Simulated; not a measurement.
# TiO2: response to strain, part 2 of 2

Aim: deform TiO2 (equal xx and yy strain of -2 %) and compute stress, forces and field gradients with LAPW, PAW and all-electron datasets made for the crystal.

DFT PBE; a database cell (COD). «Crystal datasets» are all-electron PAW datasets made for this crystal.

### Step 5. All-electron PAW on datasets made for the crystal

input.yaml reads:

```yaml
crystal:
  lattice:
    - [-1.85465, 1.85465, 4.757]
    - [1.85465, -1.85465, 4.757]
    - [1.85465, 1.85465, -4.757]
  atoms:
    - { symbol: Ti, position: [0.0, 0.0, 0.0] }
    - { symbol: Ti, position: [0.75, 0.25, 0.5] }
    - { symbol: O, position: [0.2066, 0.2066, 0.0] }
    - { symbol: O, position: [0.9566, 0.4566, 0.5] }
    - { symbol: O, position: [0.5434, 0.0434, 0.5] }
    - { symbol: O, position: [0.7934, 0.7934, 0.0] }
kpoints:
  mp_grid: { grid: [13, 13, 13] }
scf:
  occupations: { method: fermi_dirac, width: 0.08 }
hamiltonian:
  xc: pbe
  pseudopotentials: { kind: all_electron, datasets: crystal }
output:
  forces: true
  stress: true
  eigenvalues: true
  efg: { contact_densities: true }
```

Command:

```sh
> dft run input.yaml --threads 2 --pin off --max-ram 6144MiB --backend cpu --events-out ev --progress --plain --runs-dir out
```

The log of the run:

```text
basis.fft_grid_basis auto: the FFT boxes are laid along the combinations [[1, 0, 1], [0, 1, 1], [0, 0, 1]] of the cell's own vectors, 3.709, 3.709 and 5.432 Å long. The dense box has 27×27×40 points. Along the cell's own vectors, as sized, it would have 40×40×40, 2.19 times as many. Of the 16 symmetry operations that the crystal satisfies within crystal.symmetry.tolerance (time reversal apart; of a slab, those that keep its plane) the dense box along the cell's own vectors carries 16, and the one as laid loses 14 of those. basis.fft_grid_basis: typed keeps the cell's own vectors: state it where this run's energies or levels are differenced outside the engine with another run's, or held beside a run that keeps those vectors.
hamiltonian.pseudopotentials.datasets: crystal makes datasets for this crystal and solves the spheres of its atoms anew in each pass: cutoff 480.0 eV, the density's 1920.0 eV; for an error of 0.50 meV an atom under PBE, 3.0 meV for the cell; an energy difference from a run of another recipe may be off by several times the error for the cell, under r2SCAN by more, where some 0.1 meV an atom stays at smaller errors; O in spheres of 0.878 Å, 6 of its electrons in bands; Ti in spheres of 1.016 Å, 12 of its electrons in bands
Engine: dft
Pseudopotentials: kind: all_electron
Pseudopotential: Ti, paw, valence charge 12, recommended cutoff 480 eV (normal), Koelling and Harmon's equation, gaussian nucleus
Pseudopotential: O, paw, valence charge 6, recommended cutoff 480 eV (normal), Koelling and Harmon's equation, gaussian nucleus
Functional definition: PBE
  parameter kappa = 0.804
  parameter beta = 0.06672455060314922
  exchange = pbe_x(kappa = kappa, mu = beta*pi^2/3)
  correlation = pbe_c(beta = beta)
Crystal: 6 atoms, lattice volume = 65.451 Å³
Basis set: ecut = 480 eV, 1589 PW (Γ), FFT grids on a1+a3, a2+a3, a3, exchange–correlation on 54×54×80 points (8 copies of the dense FFT grid, shifted against one another)
Bands: 30, of which v1, the nominal top of the filled ones, is band 24 counted from 1 (23 counted from 0)
Symmetry: 16 space group operations
Space group: I41/amd (ITA 141), of the structure as read, at distance tolerance 4.0e-5 Å
k-points: 196 of 2197
Non-local potential: Ti, projectors of the file, l = 0: 2, l = 1: 2, l = 2: 2
Non-local potential: O, projectors of the file, l = 0: 1, l = 1: 2
PAW form: soft (Blöchl's): semilocal exchange-correlation on the pseudo side does not see the compensation charge
PAW one-centre angular grid: Ti, 590 points (default); XC on its mesh's 1851 points in the sphere
PAW one-centre angular grid: O, 110 points (default); XC on its mesh's 1901 points in the sphere
Initial density: superposition of atomic densities (neutral atoms: chi_scale 0, normalization atom)
Initial wavefunctions: pseudopotential atomic-orbital guess
Functional: x = pbe(κ = 0.804, μ = 0.2195149727645171), c = pbe(β = 0.06672455060314922)
iter 1 solved again at ethr=8.35e-2 eV; its pass at ethr=1.00e-1 eV (dr2=4.01e1 eV) is discarded
SCF iter   1: F=—  HF=-54677.791286 eV  |F-HF|=—  |Δ(HF+E_count)|=         —  Δρ=2.56e-1  dr2=3.99e1  ethr=8.35e-2  ⟨swp⟩=2.0  Hψ=27615  notcnv=0
preconditioner: auto → none  [insulator: Δε(μ)=6.437 eV  Ē_g=19.463 eV  σ=0.080 eV  W_gap=1.00  n_scr=14 (ndim 8)  ℏωp=30.4 eV  f_vac=0.000  D(μ)=0.00/eV (n_scr^D=0)  ε∞_Penn≈3.4]
SCF iter   2: F=—  HF=-54680.115016 eV  |F-HF|=—  |Δ(HF+E_count)|=    2.32e0  Δρ=4.79e-1  dr2=1.44e2  ethr=8.30e-2  ⟨swp⟩=4.2  Hψ=17953  notcnv=0  recentre
SCF iter   3: F=—  HF=-54670.697890 eV  |F-HF|=—  |Δ(HF+E_count)|=    9.42e0  Δρ=1.26e-1  dr2=1.10e1  ethr=8.30e-2  ⟨swp⟩=4.1  Hψ=17374  notcnv=0
iter 4 solved again at ethr=1.87e-3 eV; its pass at ethr=2.29e-2 eV (dr2=8.96e-1 eV) is discarded
SCF iter   4: F=—  HF=-54668.534535 eV  |F-HF|=—  |Δ(HF+E_count)|=    2.16e0  Δρ=3.60e-2  dr2=8.22e-1  ethr=1.87e-3  ⟨swp⟩=2.7  Hψ=25061  notcnv=0
SCF iter   5: F=—  HF=-54668.457238 eV  |F-HF|=—  |Δ(HF+E_count)|=   7.73e-2  Δρ=2.44e-2  dr2=3.70e-1  ethr=1.71e-3  ⟨swp⟩=4.0  Hψ=17390  notcnv=0
SCF iter   6: F=—  HF=-54668.413821 eV  |F-HF|=—  |Δ(HF+E_count)|=   4.34e-2  Δρ=1.52e-2  dr2=1.60e-1  ethr=7.70e-4  ⟨swp⟩=2.0  Hψ=13472  notcnv=0
SCF iter   7: F=—  HF=-54668.393187 eV  |F-HF|=—  |Δ(HF+E_count)|=   2.06e-2  Δρ=5.73e-3  dr2=2.23e-2  ethr=3.33e-4  ⟨swp⟩=3.0  Hψ=12540  notcnv=0
SCF iter   8: F=—  HF=-54668.393333 eV  |F-HF|=—  |Δ(HF+E_count)|=   1.46e-4  Δρ=4.09e-3  dr2=1.17e-2  ethr=4.64e-5  ⟨swp⟩=2.0  Hψ=12323  notcnv=0
SCF iter   9: F=—  HF=-54668.392005 eV  |F-HF|=—  |Δ(HF+E_count)|=   1.33e-3  Δρ=2.42e-3  dr2=4.07e-3  ethr=2.43e-5  ⟨swp⟩=2.2  Hψ=10635  notcnv=0
SCF iter  10: F=—  HF=-54668.391319 eV  |F-HF|=—  |Δ(HF+E_count)|=   6.86e-4  Δρ=3.28e-4  dr2=7.38e-5  ethr=8.48e-6  ⟨swp⟩=3.4  Hψ=11777  notcnv=0
SCF iter  11: F=—  HF=-54668.391074 eV  |F-HF|=—  |Δ(HF+E_count)|=   2.45e-4  Δρ=7.75e-5  dr2=3.59e-6  ethr=1.54e-7  ⟨swp⟩=3.0  Hψ=14081  notcnv=0
SCF iter  12: F=-54668.391074 eV  HF=-54668.391074 eV  |F-HF|=3.61e-8  |Δ(HF+E_count)|=   1.60e-7  Δρ=1.47e-5  dr2=6.02e-8  ethr=7.47e-9  ⟨swp⟩=4.0  Hψ=13411  notcnv=0
SCF 1 converged in 12 iterations: F = -54668.391074 eV  dr2 = 6.02e-8
  Residual-converged pass: ⟨swp⟩=5.0  Hψ=20054  notcnv=0  max |occ|·‖R‖ = 6.6e-6 eV (tolerance 6.7e-6 eV)  dr2=5.90e-8  dr2_onsite=3.28e-8  max |Δocc| = 5.4e-11
SCF converged after 12 iterations
Free energy (F): -54668.391074 eV
Harris-Foulkes:  -54668.391074 eV  (|F-HF|=3.61e-8)
Internal energy: -54668.391074 eV  (E = F + TS)
E sigma→0 (E₀):  -54668.391074 eV
Entropy (-TS):   -0.000000 eV (-0.000 meV/atom)
Past the cutoff: the bands carry plane waves up to 1.75 times it, of which those up to 1.5 times it add -0.000219 eV an atom, each by itself; the spheres take 0.000154 eV an atom off the energy for waves past 1.75 times it
By the cutoff:   a pressure is off by up to 0.007 GPa (1.2 times the spheres' own share and the shells' term, over an atom's volume, and 0.004 GPa: a bound that held against runs at twice the plane waves)
Past the cutoffs: a stress includes 0.0021 GPa for waves and charges beyond them, in addition to the slope of what the spheres take
In the spheres:  the bands' charges fall short by 4.5e-7 e at most (sound up to 1e-3)
Fermi energy:    9.361940 eV
--- Per-component energies (eV) ---
  The terms above E_closure are by the made datasets' own strengths, without shells solved beside the bands.
--- Forces (eV/Å), atoms counted from 1 ---
  atom   1  Ti    -0.00000000    -0.00000000     0.00000000
  atom   2  Ti     0.00000000     0.00000000     0.00000000
  atom   3  O      0.00000000    -0.00000000     0.29665027
  atom   4  O      0.00000000    -0.00000000     0.29665027
  atom   5  O      0.00000000    -0.00000000    -0.29665027
  atom   6  O      0.00000000     0.00000000    -0.29665027
  max |Σ_I F_I| component: 5.55e-17 eV/Å
--- Stress (GPa, compression-positive) ---
       16.111931       0.000000       0.000000
        0.000000      16.111931       0.000000
        0.000000       0.000000      15.260805
  P = ⅓ Tr σ = 15.8282 GPa (158.282 kbar)
--- PAW observables at the nuclei: V_zz in 10²¹ V/m², potentials from the cell's mean, atoms counted from 1 ---
  atom   1  Ti V_zz =    +1.827290   η = 0.0000   by run symmetry: allowed
            electrostatic potential = -2526.438992 V   contact ρ = 56840.491029 e/Å³
  atom   2  Ti V_zz =    +1.827290   η = 0.0000   by run symmetry: allowed
            electrostatic potential = -2526.438992 V   contact ρ = 56840.491029 e/Å³
  atom   3  O  V_zz =    +1.455789   η = 0.2584   by run symmetry: allowed
            electrostatic potential = -624.044488 V   contact ρ = 2157.790370 e/Å³
  atom   4  O  V_zz =    +1.455789   η = 0.2584   by run symmetry: allowed
            electrostatic potential = -624.044488 V   contact ρ = 2157.790372 e/Å³
  atom   5  O  V_zz =    +1.455789   η = 0.2584   by run symmetry: allowed
            electrostatic potential = -624.044488 V   contact ρ = 2157.790370 e/Å³
  atom   6  O  V_zz =    +1.455789   η = 0.2584   by run symmetry: allowed
            electrostatic potential = -624.044488 V   contact ρ = 2157.790372 e/Å³
--- Band table (eV; the first three rows and the last of 196) ---
  k-point 0: bands = ["-48.0094", "-47.9397", "-24.5560", "-24.2842", "-24.2842", "-24.2056", "-24.2056", "-24.0950", "-9.6883", "-8.6172", "-8.4625", "-8.1094", "3.9687", "4.2095", "4.2095", "4.5452", "5.9945", "5.9945", "6.1118", "7.3119", "7.3679", "7.3679", "7.6372", "7.6372", "10.3974", "11.1520", "12.4797"]
  k-point 1: bands = ["-48.0081", "-47.9403", "-24.5554", "-24.2972", "-24.2892", "-24.2134", "-24.2060", "-24.0930", "-9.6247", "-8.5760", "-8.4335", "-8.0875", "3.9594", "4.0732", "4.1304", "4.5482", "5.8621", "6.0713", "6.1889", "7.2102", "7.2492", "7.3210", "7.3314", "7.7326", "10.6862", "11.2002", "12.1817"]
  k-point 2: bands = ["-48.0041", "-47.9424", "-24.5537", "-24.3311", "-24.3028", "-24.2350", "-24.2061", "-24.0904", "-9.4432", "-8.4636", "-8.3510", "-8.0270", "3.7759", "3.9291", "3.9351", "4.5848", "5.5462", "6.1478", "6.2641", "6.6733", "6.8923", "6.9129", "7.4297", "7.8779", "11.2546", "11.2989", "11.7103"]
  k-point 195: bands = ["-47.9750", "-47.9740", "-24.3538", "-24.3347", "-24.3102", "-24.2950", "-24.1787", "-24.1781", "-9.0634", "-9.0258", "-8.3927", "-8.3676", "4.0688", "4.2907", "4.2970", "4.3674", "5.8887", "5.9639", "6.7358", "6.7984", "6.8471", "6.9223", "7.9355", "7.9522", "10.8054", "10.9007", "12.0944"]
```

It took 63 s on 2 threads of Arm Neoverse V1, shared host; peak memory 1.8 GiB.

This run gives: pressure 15.83 GPa; gap on the k mesh 2.29 eV (an odd mesh misses the zone boundary); largest force 0.297 eV/Å; Vzz Ti1 1.83 (η = 0.00), O3 1.46 (η = 0.26) (10²¹ V/m²).

### Step 6. Stress and forces compared

Stress (GPa, compression positive):

```
          method     xx     yy     zz    yz    xz    xy
            LAPW  16.10  16.10  15.26  0.00  0.00  0.00
             PAW  16.11  16.11  15.24  0.00  0.00  0.00
crystal datasets  16.11  16.11  15.26  0.00  0.00  0.00
```

Forces (eV/Å):

```
atom  LAPW x  LAPW y  LAPW z  PAW x  PAW y   PAW z  crystal datasets x  crystal datasets y  crystal datasets z
 Ti1   0.000   0.000   0.000  0.000  0.000   0.000               0.000               0.000               0.000
 Ti2   0.000   0.000   0.000  0.000  0.000   0.000               0.000               0.000               0.000
  O3   0.000   0.000   0.296  0.000  0.000   0.292               0.000               0.000               0.297
  O4   0.000   0.000   0.296  0.000  0.000   0.292               0.000               0.000               0.297
  O5   0.000   0.000  -0.296  0.000  0.000  -0.292               0.000               0.000              -0.297
  O6   0.000   0.000  -0.296  0.000  0.000  -0.292               0.000               0.000              -0.297
```

| method | pressure (GPa) | gap on the k mesh (eV) | largest force (eV/Å) | Vzz Ti1 (10²¹ V/m²) | Vzz O3 (10²¹ V/m²) | SCF cycles, all passes |
| --- | --- | --- | --- | --- | --- | --- |
| LAPW | 15.82 | 2.29 | 0.296 | – | – | 11 |
| PAW | 15.82 | 2.29 | 0.292 | 1.82 | 1.53 | 6 |
| crystal datasets | 15.83 | 2.29 | 0.297 | 1.83 | 1.46 | 12 |

### Step 7. Summary of results

The summary covers parts 1 to 2.

```
                                 quantity                                              value
                                 pressure  LAPW 15.82, PAW 15.82, crystal datasets 15.83 GPa
largest shear or deviatoric stress (LAPW)                                           0.56 GPa
```

In words: The largest part of the stress beyond the pressure is 0.56 GPa in size, in the zz component; the atoms are carried along and not relaxed. No run of the undeformed cell stands beside it, so the pressure holds what the given cell had before the change. Crystal datasets: stress within 0.01 GPa of LAPW, forces within 1 meV/Å.
